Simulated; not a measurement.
# CuI2: a listed cell, distorted in several ways

How do energy, forces, pressure and gap of CuI2 change under swapped elements? Each case is one self-consistent run.

Computed with an electronic-structure code (DFT PBE+D3(BJ), scalar-relativistic, plane waves, PAW, unless a step's input says otherwise).

### Step 1. Starting point

The structure is tetragonal, space group P4/mmm (No. 123). Conventional cell: a = 5.200 Å, b = 5.200 Å, c = 4.544 Å, α = 90.00°, β = 90.00°, γ = 90.00°. Around Cu (site symmetry 4/mmm) lie 4 I at 2.60 Å. I (site symmetry mmm) has 2 Cu at 2.60 Å in its first shell of neighbours.

Structure file:

```
Cu I
1.0
     5.20038    0.00000    0.00000
     0.00000    5.20038    0.00000
     0.00000    0.00000    4.54417
Cu I
1 2
Direct
  0.00000 0.00000 0.00000
  0.00000 0.50000 0.00000
  0.50000 0.00000 0.00000
```

The structure comes from the Materials Project (structure only).

### Step 2. Reference: the cell as listed

input.yaml

```yaml
crystal:
  lattice:
    - [5.200384, 0.0, 0.0]
    - [0.0, 5.200384, 0.0]
    - [0.0, 0.0, 4.54417]
  atoms:
    - { symbol: Cu, position: [0.0, 0.0, 0.0], spin: 1.0 }
    - { symbol: I, position: [0.0, 0.5, 0.0] }
    - { symbol: I, position: [0.5, 0.0, 0.0] }
basis:
  ecutwfc: 420
kpoints:
  mp_grid: { grid: [8, 8, 10] }
hamiltonian:
  xc: pbe
  dispersion: d3bj
scf:
  occupations: { method: gaussian, width: 0.1 }
output:
  forces: true
  stress: true
  eigenvalues: true
  populations: true
  write_density: true
  write_potential: true
  elf: true
  volumetric_format: npy
magnetization:
  spin_polarized: true
```

Launch:

```console
$ dft run input.yaml --threads 1 --pin off --max-ram 2560MiB --backend cpu --events-out ev --progress --plain --runs-dir out
```

The program printed (excerpt; [...] marks lines left out):

```text
Warning: RAYON_NUM_THREADS=1 ignored (pool sized by the plan → 1); use --threads N
[...]
Pseudopotentials: kind: paw
Pseudopotential: Cu, paw, valence charge 19, recommended cutoff 420 eV (normal), Cu.paw
Pseudopotential: I, paw, valence charge 17, recommended cutoff 420 eV (normal), I.paw
Functional definition: PBE
[...]
Crystal: 3 atoms, lattice volume = 122.893 Å³
Basis set: ecut = 420 eV, 2431 PW (Γ), exchange–correlation on 72×72×64 points (8 copies of the dense FFT grid, shifted against one another)
Bands: 33, of which v1, the nominal top of the filled ones, is band 27 counted from 1 (26 counted from 0)
Symmetry: 16 space group operations
Space group: P4/mmm (ITA 123), of the structure as read, at distance tolerance 5.0e-5 Å
Magnetic group: BNS 123.339 (UNI 999), of the structure as read, at distance tolerance 5.0e-5 Å
k-points: 90 of 640
[...]
Starting moments: Σ|m| = 1 μB on 1 of 3 sites
[...]
SCF iter   1: F=—  HF=-21651.359287 eV  |F-HF|=—  |Δ(HF+E_count)|=         —  Δρ=4.09e-2 (↑3.83e-2 ↓4.09e-2)  dr2=4.36e-1  dr2_m=1.68e0  M=0.081 μB ∫|m|=0.161 μB  β_m=0.30  ethr=8.05e-4  ⟨swp⟩=1.1  Hψ=34535  notcnv=0
[...]
spin-set hold released at iteration 8 (site moments contracting): the magnetisation degrees of freedom join the quasi-Newton model from the next iteration; the mixer history was flushed
[...]
SCF iter  16: F=-21651.451091 eV  HF=-21651.451091 eV  |F-HF|=1.46e-11  |Δ(HF+E_count)|=   2.88e-9  Δρ=1.55e-7 (↑1.41e-7 ↓1.55e-7)  dr2=3.82e-11  dr2_m=1.58e-11  M=-0.000 μB ∫|m|=0.000 μB  ethr=1.00e-12  ⟨swp⟩=7.8  Hψ=30433  notcnv=0
[...]
WARN: the starting moments were not kept: the SCF closed with an absolute magnetisation of 6.2e-6 μB, where they sum to 1 μB in size (1 site). That is at most 0.1 of that sum. Measured as dr2_m measures the in/out step, that magnetisation stands 4.0e-12 eV from none, at or under the [...]
SCF converged after 16 iterations
Magnetization: -0.0000 μB (26.5000 up, 26.5000 down)
Absolute magnetization: 0.0000 μB (∫|ρ↑−ρ↓|, with the PAW one-centre terms)
Spin contamination: 0.0000 ħ² per cell (⟨S²⟩ above its minimum at these occupations)
Per-site moments (μB) at R_I (Å): [(2.181327432553458e-7, 1.0725791999999998), (-1.2187885922404892e-6, 1.0725791999999998), (-1.2187885928351738e-6, 1.0725791999999998)]
Free energy (F): -21651.451091 eV
[...]
E sigma→0 (E₀):  -21651.448471 eV
Entropy (-TS):   -0.005241 eV (-1.747 meV/atom)
Fermi energy:    3.892237 eV
[...]
--- Forces (eV/Å), atoms counted from 1 ---
  atom   1  Cu     0.00000000     0.00000000     0.00000000
  atom   2  I      0.00000000     0.00000000     0.00000000
  atom   3  I      0.00000000     0.00000000     0.00000000
[...]
--- Stress (GPa, compression-positive) ---
       -0.281463       0.000000       0.000000
        0.000000      -0.281463       0.000000
        0.000000       0.000000      -0.687796
  P = ⅓ Tr σ = -0.4169 GPa (-4.169 kbar)
--- Band table (eV; the first three rows and the last of 180) ---
[...]
--- Löwdin populations: 3 sites ---
  site symbol       q [e]    m [muB]
     0     Cu     18.4036     0.0000
     1      I     17.2157    -0.0000
     2      I     17.2157    -0.0000
  spilling = 0.003112 (of n_electrons = 53.000000)
```

Wall time 1.7 min (1 thread of Arm Neoverse V1, shared host); peak memory 0.7 GiB.

Per atom:

```tsv
atom	Löwdin electrons
Cu1	18.40
I2	17.22
I3	17.22
```

The Löwdin counts miss 0.17 of the 53 electrons, which the atomic orbitals do not span, so they are no charges.

Density in a lattice plane of the grid's cell (edges 5.20 and 5.20 Å, at 0.000 of the third edge), which holds Cu and I.

Ten even steps from '0' (0.01 e/Å³) to '9' (70.38 e/Å³):
```
531000000001210000000013
100000000000000000000000
000000000000000000000000
000000000000000000000000
000000000000000000000000
000000000000000000000000
000000000000000000000000
000000000000000000000000
210000000000000000000001
221000000000000000000012
210000000000000000000001
000000000000000000000000
000000000000000000000000
000000000000000000000000
000000000000000000000000
000000000000000000000000
000000000000000000000000
100000000000000000000000
531000000001210000000013
962000000012221000000026
```
Columns run along the first of these edges and rows up along the second, over one cell in 24 and 20 even steps from the bottom left corner. Atoms in the plane (fractional): Cu at (0.00, 0.00), I at (0.00, 0.50), I at (0.50, 0.00).

ELF in the same plane.

Ten even steps from '0' (0.01) to '9' (0.91):
```
864212566532223566521246
332112466654445666421123
111112356666666665321111
222211246777777764211222
555432123578887532123455
666654211246664211245666
566666420012321002466666
345677741000000014777654
223577863100000136877532
622577874100000147877522
223577863100000136877532
345677741000000014777654
566666420012321002466666
666654211246664211245666
555432123578887532123455
222211246777777764211222
111112356666666665321111
332112466654445666421123
864212566532223566521246
995212566533633566521259
```
Columns run along the first of these edges and rows up along the second, over one cell in 24 and 20 even steps from the bottom left corner. Atoms in the plane (fractional): Cu at (0.00, 0.00), I at (0.00, 0.50), I at (0.50, 0.00).

Both are smooth fields of the valence electrons: close to the nuclei they are not physical.

The highest ELF values outside the cores: 0.83 beside I, off the lines to its neighbours, 1.4 Å from I.

### Step 3. One element swapped, cell strained: Cu → Fe, first probe

What differs from the listed cell: Fe takes all sites of Cu, and lengths are scaled by 1.000 as a first guess of the size; strain xx, yy, zz, yz, xz, xy = +3.4, +3.4, +3.4, +0.0, +0.0, +0.0 %.

input.yaml

```yaml
crystal:
  lattice:
    - [5.3764169984, 0.0, 0.0]
    - [0.0, 5.3764169984, 0.0]
    - [0.0, 0.0, 4.6979901545]
  atoms:
    - { symbol: Fe, position: [0.0, 0.0, 0.0], spin: 4.0 }
    - { symbol: I, position: [0.0, 0.5, 0.0] }
    - { symbol: I, position: [0.5, 0.0, 0.0] }
basis:
  ecutwfc: 420
kpoints:
  mp_grid: { grid: [4, 4, 4] }
hamiltonian:
  xc: pbe
  dispersion: d3bj
scf:
  occupations: { method: gaussian, width: 0.1 }
  lower_state_search: "off"
output:
  forces: true
  stress: true
  eigenvalues: true
  populations: true
magnetization:
  spin_polarized: true
```

Launch:

```console
$ dft run input.yaml --threads 1 --pin off --max-ram 2560MiB --backend cpu --events-out ev --progress --plain --runs-dir out
```

The program printed (excerpt; [...] marks lines left out):

```text
[...]
SCF converged after 23 iterations
an eigenvalue changed by more than its tolerance at an iteration that met the thresholds in force, so the SCF went on 2 times, its first undamped step at iteration 21: the last check found none over its tolerance
Magnetization: 3.8735 μB (26.9368 up, 23.0632 down)
Absolute magnetization: 3.8892 μB (∫|ρ↑−ρ↓|, with the PAW one-centre terms)
Spin contamination: 0.0191 ħ² per cell (⟨S²⟩ above its minimum at these occupations)
Per-site moments (μB) at R_I (Å): [(3.2770742633986267, 1.1088860059199999), (0.13010953871588934, 1.1088860059199999), (0.13010953871588893, 1.1088860059199999)]
Free energy (F): -19506.134602 eV
[...]
E sigma→0 (E₀):  -19506.132613 eV
Entropy (-TS):   -0.003978 eV (-1.326 meV/atom)
Fermi energy:    3.600243 eV
[...]
--- Forces (eV/Å), atoms counted from 1 ---
  atom   1  Fe    -0.00000000     0.00000000     0.00000000
  atom   2  I      0.00000000    -0.00000000     0.00000000
  atom   3  I      0.00000000     0.00000000     0.00000000
[...]
--- Stress (GPa, compression-positive) ---
       -0.576122       0.000000       0.000000
        0.000000      -0.576122       0.000000
        0.000000       0.000000      -0.810696
  P = ⅓ Tr σ = -0.6543 GPa (-6.543 kbar)
--- Band table (eV; the first three rows and the last of 36) ---
[...]
--- Löwdin populations: 3 sites ---
  site symbol       q [e]    m [muB]
     0     Fe     15.1910     3.3576
     1      I     17.3228     0.2505
     2      I     17.3228     0.2505
  spilling = 0.003267 (of n_electrons = 50.000000)
```

It took 26 s on 1 thread of Arm Neoverse V1, shared host; peak memory 0.44 GiB.

Site by site:

```tsv
atom	moment in the atom's sphere (μB)	Löwdin electrons
Fe1	3.28	15.19
I2	0.13	17.32
I3	0.13	17.32
```

The Löwdin counts miss 0.16 of the 50 electrons, which the atomic orbitals do not span, so they are no charges.

### Step 4. One element swapped, cell strained: Cu → Fe

input.yaml

```yaml
crystal:
  lattice:
    - [5.3764169984, 0.0, 0.0]
    - [0.0, 5.3764169984, 0.0]
    - [0.0, 0.0, 4.6979901545]
  atoms:
    - { symbol: Fe, position: [0.0, 0.0, 0.0], spin: 3.6 }
    - { symbol: I, position: [0.0, 0.5, 0.0], spin: 0.14 }
    - { symbol: I, position: [0.5, 0.0, 0.0], spin: 0.14 }
basis:
  ecutwfc: 420
kpoints:
  mp_grid: { grid: [8, 8, 10] }
hamiltonian:
  xc: pbe
  dispersion: d3bj
scf:
  occupations: { method: gaussian, width: 0.1 }
output:
  forces: true
  stress: true
  eigenvalues: true
  populations: true
  write_density: true
  write_potential: true
  elf: true
  volumetric_format: npy
magnetization:
  spin_polarized: true
```

Launch:

```console
$ dft run input.yaml --threads 1 --pin off --max-ram 2560MiB --backend cpu --events-out ev --progress --plain --runs-dir out
```

The program printed (excerpt; [...] marks lines left out):

```text
Warning: RAYON_NUM_THREADS=1 ignored (pool sized by the plan → 1); use --threads N
[...]
[... 1 set-up line as earlier in the session ...]
Pseudopotential: Fe, paw, valence charge 16, recommended cutoff 420 eV (normal), Fe.paw
[... 2 set-up lines as earlier in the session ...]
[...]
Crystal: 3 atoms, lattice volume = 135.799 Å³
Basis set: ecut = 420 eV, 2615 PW (Γ), exchange–correlation on 72×72×64 points (8 copies of the dense FFT grid, shifted against one another)
Bands: 33, of which v1, the nominal top of the filled ones, is band 25 counted from 1 (24 counted from 0)
[... 1 set-up line as earlier in the session ...]
Space group: P4/mmm (ITA 123), of the structure as read, at distance tolerance 5.1e-5 Å
Magnetic group: BNS 123.339 (UNI 999), of the structure as read, at distance tolerance 5.1e-5 Å
k-points: 90 of 640
[...]
Starting moments: Σ|m| = 3.88 μB on 3 of 3 sites
[...]
Per-site moments (μB) at R_I (Å): [(3.208072422846267, 1.1088860059199999), (0.1020348326415421, 1.1088860059199999), (0.10203483264154355, 1.1088860059199999)]
Free energy (F): -19506.076416 eV
[...]
E sigma→0 (E₀):  -19506.069479 eV
Entropy (-TS):   -0.013873 eV (-4.624 meV/atom)
Fermi energy:    3.700507 eV
[...]
--- Forces (eV/Å), atoms counted from 1 ---
  atom   1  Fe    -0.00000000     0.00000000     0.00000000
  atom   2  I      0.00000000     0.00000000     0.00000000
  atom   3  I      0.00000000     0.00000000     0.00000000
[...]
--- Stress (GPa, compression-positive) ---
       -1.293696       0.000000       0.000000
        0.000000      -1.293696       0.000000
        0.000000       0.000000      -0.749195
  P = ⅓ Tr σ = -1.1122 GPa (-11.122 kbar)
--- Band table (eV; the first three rows and the last of 180) ---
[...]
--- Löwdin populations: 3 sites ---
  site symbol       q [e]    m [muB]
     0     Fe     15.2029     3.3121
     1      I     17.3101     0.2038
     2      I     17.3101     0.2038
  spilling = 0.003538 (of n_electrons = 50.000000)
```

Run time: 2.5 min. Hardware: 1 thread of Arm Neoverse V1, shared host; peak memory 1.2 GiB.

Site by site:

```tsv
atom	moment in the atom's sphere (μB)	Löwdin electrons
Fe1	3.21	15.20
I2	0.10	17.31
I3	0.10	17.31
```

The Löwdin counts miss 0.18 of the 50 electrons, which the atomic orbitals do not span, so they are no charges.

Density in a lattice plane of the grid's cell (edges 5.38 and 5.38 Å, at 0.000 of the third edge), which holds Fe and I.

Ten even steps from ' ' (0.01 e/Å³) to '@' (35.88 e/Å³):
```
**==..              ..------..              ..==
....                  ......                  ..
                                                
                                                
                                                
                                                
                                                
....                                          ..
==--..                                      ..--
++==::                                      ::==
==--..                                      ..--
....                                          ..
                                                
                                                
                                                
                                                
                                                
....                  ......                  ..
**==..              ..------..              ..==
@@##::              ::==++==::              ::##
```
Columns run along the first of these edges and rows up along the second, over one cell in 24 and 20 even steps from the bottom left corner. Atoms in the plane (fractional): Fe at (0.00, 0.00), I at (0.00, 0.50), I at (0.50, 0.00).

ELF in the same plane.

Ten even steps from '0' (0.01) to '9' (0.87):
```
885312576642224667521358
553112577664446677521135
211112467777777776421111
222211246888888864211222
555432113688988631123455
777764211246764211246777
666777410012321001477766
445778741000000014787754
224678863000000036887642
623678974100000147987632
224678863000000036887642
445778741000000014787754
666777410012321001477766
777764211246764211246777
555432113688988631123455
222211246888888864211222
211112467777777776421111
553112577664446677521135
885312576642224667521358
996312577533633577521369
```
Columns run along the first of these edges and rows up along the second, over one cell in 24 and 20 even steps from the bottom left corner. Atoms in the plane (fractional): Fe at (0.00, 0.00), I at (0.00, 0.50), I at (0.50, 0.00).

Both are smooth fields of the valence electrons: close to the nuclei they are not physical.

Spin density (up less down) in a lattice plane of the grid's cell (edges 5.38 and 5.38 Å, at 0.000 of the third edge), which holds Fe and I.

Values in e/Å³, 12 rows by 12 columns:
```
 2.42  0.98  0.12  0.01  0.00  0.01  0.01  0.01  0.00  0.01  0.12  0.98
 0.21  0.12  0.03  0.00  0.00  0.02  0.03  0.02  0.00  0.00  0.03  0.12
 0.01  0.01  0.00  0.00  0.00  0.01  0.01  0.01  0.00  0.00  0.00  0.01
-0.01  0.00  0.00  0.00  0.00  0.00  0.00  0.00  0.00  0.00  0.00  0.00
 0.00  0.01  0.02  0.01  0.00  0.00  0.00  0.00  0.00  0.01  0.02  0.01
 0.00  0.01  0.03  0.01  0.00  0.00  0.00  0.00  0.00  0.01  0.03  0.01
 0.00  0.01  0.02  0.01  0.00  0.00  0.00  0.00  0.00  0.01  0.02  0.01
-0.01  0.00  0.00  0.00  0.00  0.00  0.00  0.00  0.00  0.00  0.00  0.00
 0.01  0.01  0.00  0.00  0.00  0.01  0.01  0.01  0.00  0.00  0.00  0.01
 0.21  0.12  0.03  0.00  0.00  0.02  0.03  0.02  0.00  0.00  0.03  0.12
 2.42  0.98  0.12  0.01  0.00  0.01  0.01  0.01  0.00  0.01  0.12  0.98
 7.93  2.42  0.21  0.01 -0.01  0.00  0.00  0.00 -0.01  0.01  0.21  2.42
```
Columns run along the first of these edges and rows up along the second, over one cell in 12 and 12 even steps from the bottom left corner. Atoms in the plane (fractional): Fe at (0.00, 0.00), I at (0.00, 0.50), I at (0.50, 0.00).

The highest ELF values outside the cores: 0.81 beside I, off the lines to its neighbours, 1.3 Å from I.

### Step 5. Substitution of an element, cell strained: Cu → Ti, first probe

What differs from the listed cell: Ti takes all sites of Cu, and lengths are scaled by 1.041 as a first guess of the size; strain xx, yy, zz, yz, xz, xy = +3.3, +3.3, +3.3, +0.0, +0.0, +0.0 %.

input.yaml

```yaml
crystal:
  lattice:
    - [5.589573179, 0.0, 0.0]
    - [0.0, 5.589573179, 0.0]
    - [0.0, 0.0, 4.8842490771]
  atoms:
    - { symbol: Ti, position: [0.0, 0.0, 0.0], spin: 1.0 }
    - { symbol: I, position: [0.0, 0.5, 0.0] }
    - { symbol: I, position: [0.5, 0.0, 0.0] }
basis:
  ecutwfc: 420
kpoints:
  mp_grid: { grid: [4, 4, 4] }
hamiltonian:
  xc: pbe
  dispersion: d3bj
scf:
  occupations: { method: gaussian, width: 0.1 }
  lower_state_search: "off"
output:
  forces: true
  stress: true
  eigenvalues: true
  populations: true
magnetization:
  spin_polarized: true
```

Launch:

```console
$ dft run input.yaml --threads 1 --pin off --max-ram 2560MiB --backend cpu --events-out ev --progress --plain --runs-dir out
```

The program printed (excerpt; [...] marks lines left out):

```text
[...]
SCF converged after 14 iterations
Magnetization: 2.0000 μB (24.0000 up, 22.0000 down)
Absolute magnetization: 2.1918 μB (∫|ρ↑−ρ↓|, with the PAW one-centre terms)
Spin contamination: 0.0228 ħ² per cell (⟨S²⟩ above its minimum at these occupations)
Per-site moments (μB) at R_I (Å): [(1.5829959949309962, 1.1528494681687502), (-0.03681185297376589, 1.1528494681687502), (-0.03681185297376576, 1.1528494681687502)]
Free energy (F): -17526.662216 eV
[...]
E sigma→0 (E₀):  -17526.654520 eV
Entropy (-TS):   -0.015391 eV (-5.130 meV/atom)
Fermi energy:    3.669896 eV
[...]
--- Forces (eV/Å), atoms counted from 1 ---
  atom   1  Ti    -0.00000000     0.00000000     0.00000000
  atom   2  I      0.00000000     0.00000000     0.00000000
  atom   3  I      0.00000000     0.00000000     0.00000000
[...]
--- Stress (GPa, compression-positive) ---
       -1.525053       0.000000       0.000000
        0.000000      -1.525053       0.000000
        0.000000       0.000000      -1.008659
  P = ⅓ Tr σ = -1.3529 GPa (-13.529 kbar)
--- Band table (eV; the first three rows and the last of 36) ---
[...]
--- Löwdin populations: 3 sites ---
  site symbol       q [e]    m [muB]
     0     Ti     11.3258     2.1021
     1      I     17.2786    -0.0707
     2      I     17.2786    -0.0707
  spilling = 0.002541 (of n_electrons = 46.000000)
```

Run time: 18 s. Hardware: 1 thread of Arm Neoverse V1, shared host; peak memory 0.46 GiB.

Site by site:

```tsv
atom	moment in the atom's sphere (μB)	Löwdin electrons
Ti1	1.58	11.33
I2	-0.04	17.28
I3	-0.04	17.28
```

[end of part 1 of 2]
